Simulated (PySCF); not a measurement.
# Solver options tried on LiBr⁻, part 2 of 4

PySCF 2.14.0; each run moves one setting of the base script, with the edits that it forces.

## 4. Initial guess mod_huckel

Run 2 changes initial guess: minao → mod_huckel.

File input.py:

```python
from pyscf import gto, dft

mol = gto.M(
    atom='Li 0 0 0; Br 0 0 2.209',
    basis='x2c-svpall',
    charge=-1,
    spin=1,
    verbose=4,
)
mf = dft.UKS(mol, xc='o3lyp')
mf = mf.sfx2c1e()
mf.init_guess = 'mod_huckel'
mf.kernel()
mf.analyze()
print('orbital energies (hartree):', [e[max(0, n-3):n+3].round(4) for e, n in zip(mf.mo_energy, mol.nelec)])
```

The run is started by

```console
OMP_NUM_THREADS=1 python input.py
```

Standard output:

```text
PySCF version 2.14.0

[INPUT] verbose = 4
[INPUT] num. atoms = 2
[INPUT] num. electrons = 39
[INPUT] charge = -1
[INPUT] spin (= nelec alpha-beta = 2S) = 1
[INPUT] symmetry False subgroup None
[INPUT] Mole.unit = angstrom
[INPUT] Symbol           X                Y                Z      unit          X                Y                Z       unit  Magmom
[INPUT]  1 Li     0.000000000000   0.000000000000   0.000000000000 AA    0.000000000000   0.000000000000   0.000000000000 Bohr   0.0
[INPUT]  2 Br     0.000000000000   0.000000000000   2.209000000000 AA    0.000000000000   0.000000000000   4.174405009164 Bohr   0.0

nuclear repulsion = 25.1532852632866
number of shells = 5
number of NR pGTOs = 90
number of NR cGTOs = 41
basis = x2c-svpall
ecp = {}

******** <class 'pyscf.x2c.sfx2c1e.sfX2C1eUKS'> ********
method = sfX2C1eUKS
initial guess = mod_huckel
damping factor = 0
level_shift factor = 0
DIIS = <class 'pyscf.scf.diis.CDIIS'>
diis_start_cycle = 1
diis_space = 8
diis_damp = 0
SCF conv_tol = 1e-09
SCF conv_tol_grad = None
SCF max_cycles = 50
direct_scf = True
direct_scf_tol = 1e-13
number electrons alpha = 20  beta = 19
XC library pyscf.dft.libxc version 7.0.0
    S. Lehtola, C. Steigemann, M. J.T. Oliveira, and M. A.L. Marques.,  SoftwareX 7, 1–5 (2018)
XC functionals = o3lyp
    W.-M. Hoe, A. J. Cohen, and N. C. Handy.,  Chem. Phys. Lett. 341, 319–328 (2001)
    A. J. Cohen and N. C. Handy.,  Mol. Phys. 99, 607 (2001)
radial grids:
    Treutler-Ahlrichs [JCP 102, 346 (1995); DOI:10.1063/1.469408] (M4) radial grids

becke partition: Becke, JCP 88, 2547 (1988); DOI:10.1063/1.454033
pruning grids: <function nwchem_prune>
grids dens level: 3
symmetrized grids: False
atomic radii adjust function: <function treutler_atomic_radii_adjust>
small_rho_cutoff = 0

******** <class 'pyscf.x2c.sfx2c1e.SpinFreeX2CHelper'> ********
approx = 1e
xuncontract = 1
Set gradient conv threshold to 3.16228e-05
Initial guess from on-the-fly Huckel, doi:10.1021/acs.jctc.8b01089,
employing the updated GWH rule from doi:10.1021/ja00480a005.
Spherically averaged atomic HF for {'Li', 'Br'}

******** <class 'pyscf.scf.atom_hf.AtomSphAverageRHF'> ********
method = AtomSphAverageRHF
initial guess = minao
damping factor = 0
level_shift factor = 0
DIIS = <class 'pyscf.scf.diis.CDIIS'>
diis_start_cycle = 1
diis_space = 8
diis_damp = 0
SCF conv_tol = 1e-09
SCF conv_tol_grad = None
SCF max_cycles = 50
direct_scf = True
direct_scf_tol = 1e-13
atom = Li
Set gradient conv threshold to 3.16228e-05
Initial guess from minao.
init E= -7.3656758606623
cycle= 1 E= -7.37132952761579  delta_E= -0.00565  |g|=    0  |ddm|= 0.48
cycle= 2 E= -7.37159302817988  delta_E= -0.000264  |g|=    0  |ddm|= 0.103
cycle= 3 E= -7.37160685884482  delta_E= -1.38e-05  |g|=    0  |ddm|= 0.0291
cycle= 4 E= -7.37160686275458  delta_E= -3.91e-09  |g|=    0  |ddm|= 0.000449
cycle= 5 E= -7.37160686275498  delta_E= -4.04e-13  |g|=    0  |ddm|= 4.65e-06
Extra cycle  E= -7.37160686275499  delta_E= -2.66e-15  |g|=    0  |ddm|= 2.79e-07
Atomic HF for atom  Li  converged. SCF energy = -7.37160686275499

******** <class 'pyscf.scf.atom_hf.AtomSphAverageRHF'> ********
method = AtomSphAverageRHF
initial guess = minao
damping factor = 0
level_shift factor = 0
DIIS = <class 'pyscf.scf.diis.CDIIS'>
diis_start_cycle = 1
diis_space = 8
diis_damp = 0
SCF conv_tol = 1e-09
SCF conv_tol_grad = None
SCF max_cycles = 50
direct_scf = True
direct_scf_tol = 1e-13
atom = Br
Set gradient conv threshold to 3.16228e-05
Initial guess from minao.
init E= -2557.3640875081
cycle= 1 E= -2557.4543583774  delta_E= -0.0903  |g|=    0  |ddm|= 0.619
cycle= 2 E= -2557.45597094976  delta_E= -0.00161  |g|=    0  |ddm|= 0.0888
cycle= 3 E= -2557.45639808615  delta_E= -0.000427  |g|=    0  |ddm|= 0.044
cycle= 4 E= -2557.45639998115  delta_E= -1.89e-06  |g|=    0  |ddm|= 0.00718
cycle= 5 E= -2557.45639999921  delta_E= -1.81e-08  |g|=    0  |ddm|= 0.000801
cycle= 6 E= -2557.45639999926  delta_E= -4.59e-11  |g|=    0  |ddm|= 1.71e-05
Extra cycle  E= -2557.45639999926  delta_E= 3.18e-12  |g|=    0  |ddm|= 1.69e-06
Atomic HF for atom  Br  converged. SCF energy = -2557.45639999926

tot grids = 34152
init E= -2613.85633611517
[... the frontier-level lines of each cycle are left out ...]
cycle= 1 E= -2613.90004467625  delta_E= -0.0437  |g|= 0.203  |ddm|= 1.12
cycle= 2 E= -2613.89948266034  delta_E= 0.000562  |g|= 0.254  |ddm|= 0.996
cycle= 3 E= -2613.9359738164  delta_E= -0.0365  |g|= 0.029  |ddm|= 0.423
cycle= 4 E= -2613.93672690054  delta_E= -0.000753  |g|= 0.00256  |ddm|= 0.0862
cycle= 5 E= -2613.93673453135  delta_E= -7.63e-06  |g|= 0.000854  |ddm|= 0.0171
cycle= 6 E= -2613.93673502491  delta_E= -4.94e-07  |g|= 0.00022  |ddm|= 0.00199
cycle= 7 E= -2613.93673506353  delta_E= -3.86e-08  |g|= 5e-05  |ddm|= 0.00114
cycle= 8 E= -2613.93673506581  delta_E= -2.28e-09  |g|= 3.69e-06  |ddm|= 0.000146
cycle= 9 E= -2613.93673506585  delta_E= -3.96e-11  |g|= 8.51e-07  |ddm|= 3.96e-05
Extra cycle  E= -2613.93673506585  delta_E= -1.82e-12  |g|= 4.3e-07  |ddm|= 4.18e-06
converged SCF energy = -2613.93673506585  <S^2> = 0.75008345  2S+1 = 2.0000835
**** SCF Summaries ****
Total Energy =                       -2613.936735065851735
Nuclear Repulsion Energy =              25.153285263286556
One-electron Energy =                -3693.148432105110260
Two-electron Energy =                 1054.058411775971990
Two-electron Coulomb Energy =         1149.660281398084635
DFT Exchange-Correlation Energy =      -95.601869622112673
**** MO energy ****
                             alpha | beta                alpha | beta
MO #1   energy= -489.500522638067  | -489.500465400399  occ= 1 | 1
MO #2   energy= -63.8090010042693  | -63.8089649541271  occ= 1 | 1
MO #3   energy= -56.2662673215241  | -56.2661926526833  occ= 1 | 1
MO #4   energy= -56.2659425272249  | -56.26591349241    occ= 1 | 1
MO #5   energy= -56.2659425272187  | -56.2659134924038  occ= 1 | 1
MO #6   energy= -8.6456929628358   | -8.64562186629505  occ= 1 | 1
MO #7   energy= -6.2488306234537   | -6.24870348460791  occ= 1 | 1
MO #8   energy= -6.24720714864335  | -6.24716334475567  occ= 1 | 1
MO #9   energy= -6.24720714862579  | -6.24716334473809  occ= 1 | 1
MO #10  energy= -2.27519489202153  | -2.27506701363547  occ= 1 | 1
MO #11  energy= -2.27463494749835  | -2.27452832300823  occ= 1 | 1
MO #12  energy= -2.27463494747811  | -2.27452832298797  occ= 1 | 1
MO #13  energy= -2.27333893378388  | -2.27329125550763  occ= 1 | 1
MO #14  energy= -2.27329110832888  | -2.2732434494397   occ= 1 | 1
MO #15  energy= -1.75807256991042  | -1.75531547612058  occ= 1 | 1
MO #16  energy= -0.510181453494215 | -0.509572665431968 occ= 1 | 1
MO #17  energy= -0.0792111068342818 | -0.0788237523790905 occ= 1 | 1
MO #18  energy= -0.056419158623813 | -0.0561078744748102 occ= 1 | 1
MO #19  energy= -0.0564191586142079 | -0.0561078744652353 occ= 1 | 1
MO #20  energy= 0.0510885556263023 | 0.0869433482101898 occ= 1 | 0
MO #21  energy= 0.160810544928407  | 0.17541766283008   occ= 0 | 0
MO #22  energy= 0.186584554844706  | 0.194915541248802  occ= 0 | 0
MO #23  energy= 0.18658455486598   | 0.194915541271058  occ= 0 | 0
MO #24  energy= 0.282127492369965  | 0.288643647090805  occ= 0 | 0
MO #25  energy= 0.588719200122954  | 0.586406512359693  occ= 0 | 0
MO #26  energy= 0.634685258919732  | 0.636442087474284  occ= 0 | 0
MO #27  energy= 0.682582416944738  | 0.674162455114697  occ= 0 | 0
MO #28  energy= 0.682582416969412  | 0.674162455140103  occ= 0 | 0
MO #29  energy= 0.746973652357134  | 0.747118395072955  occ= 0 | 0
MO #30  energy= 0.74697946089389   | 0.747124345610596  occ= 0 | 0
MO #31  energy= 0.7712598277936    | 0.767755289977432  occ= 0 | 0
MO #32  energy= 0.771259827804167  | 0.767755289988035  occ= 0 | 0
MO #33  energy= 0.863281583427439  | 0.865052809478823  occ= 0 | 0
MO #34  energy= 0.863281583434703  | 0.86505280948627   occ= 0 | 0
MO #35  energy= 0.878071992779166  | 0.877137247408984  occ= 0 | 0
MO #36  energy= 1.08818020648283   | 1.08567087788497   occ= 0 | 0
MO #37  energy= 3.61457752881328   | 3.61483404077776   occ= 0 | 0
MO #38  energy= 3.61461796433465   | 3.61487455181282   occ= 0 | 0
MO #39  energy= 3.62565066736935   | 3.62613225730131   occ= 0 | 0
MO #40  energy= 3.62565066738223   | 3.62613225731416   occ= 0 | 0
MO #41  energy= 3.68843677488123   | 3.68882810281794   occ= 0 | 0

To work with the spin densities directly, `use mulliken_meta_spin()` only printing them here.

 ** Mulliken spin pop alpha/beta on meta-lowdin orthogonal AOs **
 ** Mulliken Spin Density (per AO)  **
spin_pop of  0 Li 1s        0.00030
spin_pop of  0 Li 2s        0.77732
spin_pop of  0 Li 3s        0.09140
spin_pop of  0 Li 2px       0.00026
spin_pop of  0 Li 2py       0.00026
spin_pop of  0 Li 2pz       0.07002
spin_pop of  0 Li 3px      -0.00015
spin_pop of  0 Li 3py      -0.00015
spin_pop of  0 Li 3pz       0.00197
spin_pop of  1 Br 1s        0.00000
spin_pop of  1 Br 2s        0.00000
spin_pop of  1 Br 3s        0.00000
spin_pop of  1 Br 4s        0.01640
spin_pop of  1 Br 5s        0.01272
spin_pop of  1 Br 2px      -0.00000
spin_pop of  1 Br 2py      -0.00000
spin_pop of  1 Br 2pz       0.00000
spin_pop of  1 Br 3px      -0.00000
spin_pop of  1 Br 3py      -0.00000
spin_pop of  1 Br 3pz       0.00000
spin_pop of  1 Br 4px      -0.00012
spin_pop of  1 Br 4py      -0.00012
spin_pop of  1 Br 4pz       0.02303
spin_pop of  1 Br 5px       0.00000
spin_pop of  1 Br 5py       0.00000
spin_pop of  1 Br 5pz       0.00594
spin_pop of  1 Br 3dxy     -0.00000
spin_pop of  1 Br 3dyz     -0.00000
spin_pop of  1 Br 3dz^2    -0.00000
spin_pop of  1 Br 3dxz     -0.00000
spin_pop of  1 Br 3dx2-y2   -0.00000
spin_pop of  1 Br 4dxy      0.00000
spin_pop of  1 Br 4dyz      0.00000
spin_pop of  1 Br 4dz^2     0.00081
spin_pop of  1 Br 4dxz      0.00000
spin_pop of  1 Br 4dx2-y2    0.00000
spin_pop of  1 Br 5dxy      0.00000
spin_pop of  1 Br 5dyz     -0.00000
spin_pop of  1 Br 5dz^2     0.00007
spin_pop of  1 Br 5dxz     -0.00000
spin_pop of  1 Br 5dx2-y2    0.00000
 ** Mulliken Spin Density (per atom)  **
spin density of  0 Li =      0.94125
spin density of  1 Br =      0.05875
 ** Mulliken pop alpha/beta on meta-lowdin orthogonal AOs **
 ** Mulliken pop       alpha | beta **
pop of  0 Li 1s        0.99987 | 0.99956
pop of  0 Li 2s        0.83548 | 0.05816
pop of  0 Li 3s        0.09264 | 0.00124
pop of  0 Li 2px       0.01056 | 0.01029
pop of  0 Li 2py       0.01056 | 0.01029
pop of  0 Li 2pz       0.07188 | 0.00186
pop of  0 Li 3px       0.00105 | 0.00120
pop of  0 Li 3py       0.00105 | 0.00120
pop of  0 Li 3pz       0.00578 | 0.00380
pop of  1 Br 1s        1.00000 | 1.00000
pop of  1 Br 2s        1.00000 | 1.00000
pop of  1 Br 3s        0.99992 | 0.99992
pop of  1 Br 4s        0.99530 | 0.97890
pop of  1 Br 5s        0.01277 | 0.00005
pop of  1 Br 2px       1.00000 | 1.00000
pop of  1 Br 2py       1.00000 | 1.00000
pop of  1 Br 2pz       1.00000 | 1.00000
pop of  1 Br 3px       0.99999 | 0.99999
pop of  1 Br 3py       0.99999 | 0.99999
pop of  1 Br 3pz       0.99998 | 0.99998
pop of  1 Br 4px       0.98709 | 0.98722
pop of  1 Br 4py       0.98709 | 0.98722
pop of  1 Br 4pz       0.97758 | 0.95455
pop of  1 Br 5px       0.00090 | 0.00090
pop of  1 Br 5py       0.00090 | 0.00090
pop of  1 Br 5pz       0.00666 | 0.00072
pop of  1 Br 3dxy      0.99994 | 0.99994
pop of  1 Br 3dyz      0.99993 | 0.99993
pop of  1 Br 3dz^2     0.99993 | 0.99993
pop of  1 Br 3dxz      0.99993 | 0.99993
pop of  1 Br 3dx2-y2    0.99994 | 0.99994
pop of  1 Br 4dxy      0.00006 | 0.00006
pop of  1 Br 4dyz      0.00047 | 0.00047
pop of  1 Br 4dz^2     0.00214 | 0.00132
pop of  1 Br 4dxz      0.00047 | 0.00047
pop of  1 Br 4dx2-y2    0.00006 | 0.00006
pop of  1 Br 5dxy      0.00000 | 0.00000
pop of  1 Br 5dyz      0.00001 | 0.00001
pop of  1 Br 5dz^2     0.00008 | 0.00001
pop of  1 Br 5dxz      0.00001 | 0.00001
pop of  1 Br 5dx2-y2    0.00000 | 0.00000
In total            20.00000 | 19.00000
 ** Mulliken atomic charges   ( Nelec_alpha | Nelec_beta ) **
charge of  0Li =     -0.11646  (     2.02886      1.08761 )
charge of  1Br =     -0.88354  (    17.97114     17.91239 )
Dipole moment(X, Y, Z, Debye):  0.00000, -0.00000, -4.12282
orbital energies (hartree): [array([-0.0564, -0.0564,  0.0511,  0.1608,  0.1866,  0.1866]), array([-0.0788, -0.0561, -0.0561,  0.0869,  0.1754,  0.1949])]
```

It took 1.9 s on 1 thread of AMD EPYC 9R14, shared host.

Outcome: E(SCF) = -2613.936735 Eh (no change), 9 cycles, ⟨S²⟩ = 0.750.

[end of part 2 of 4]
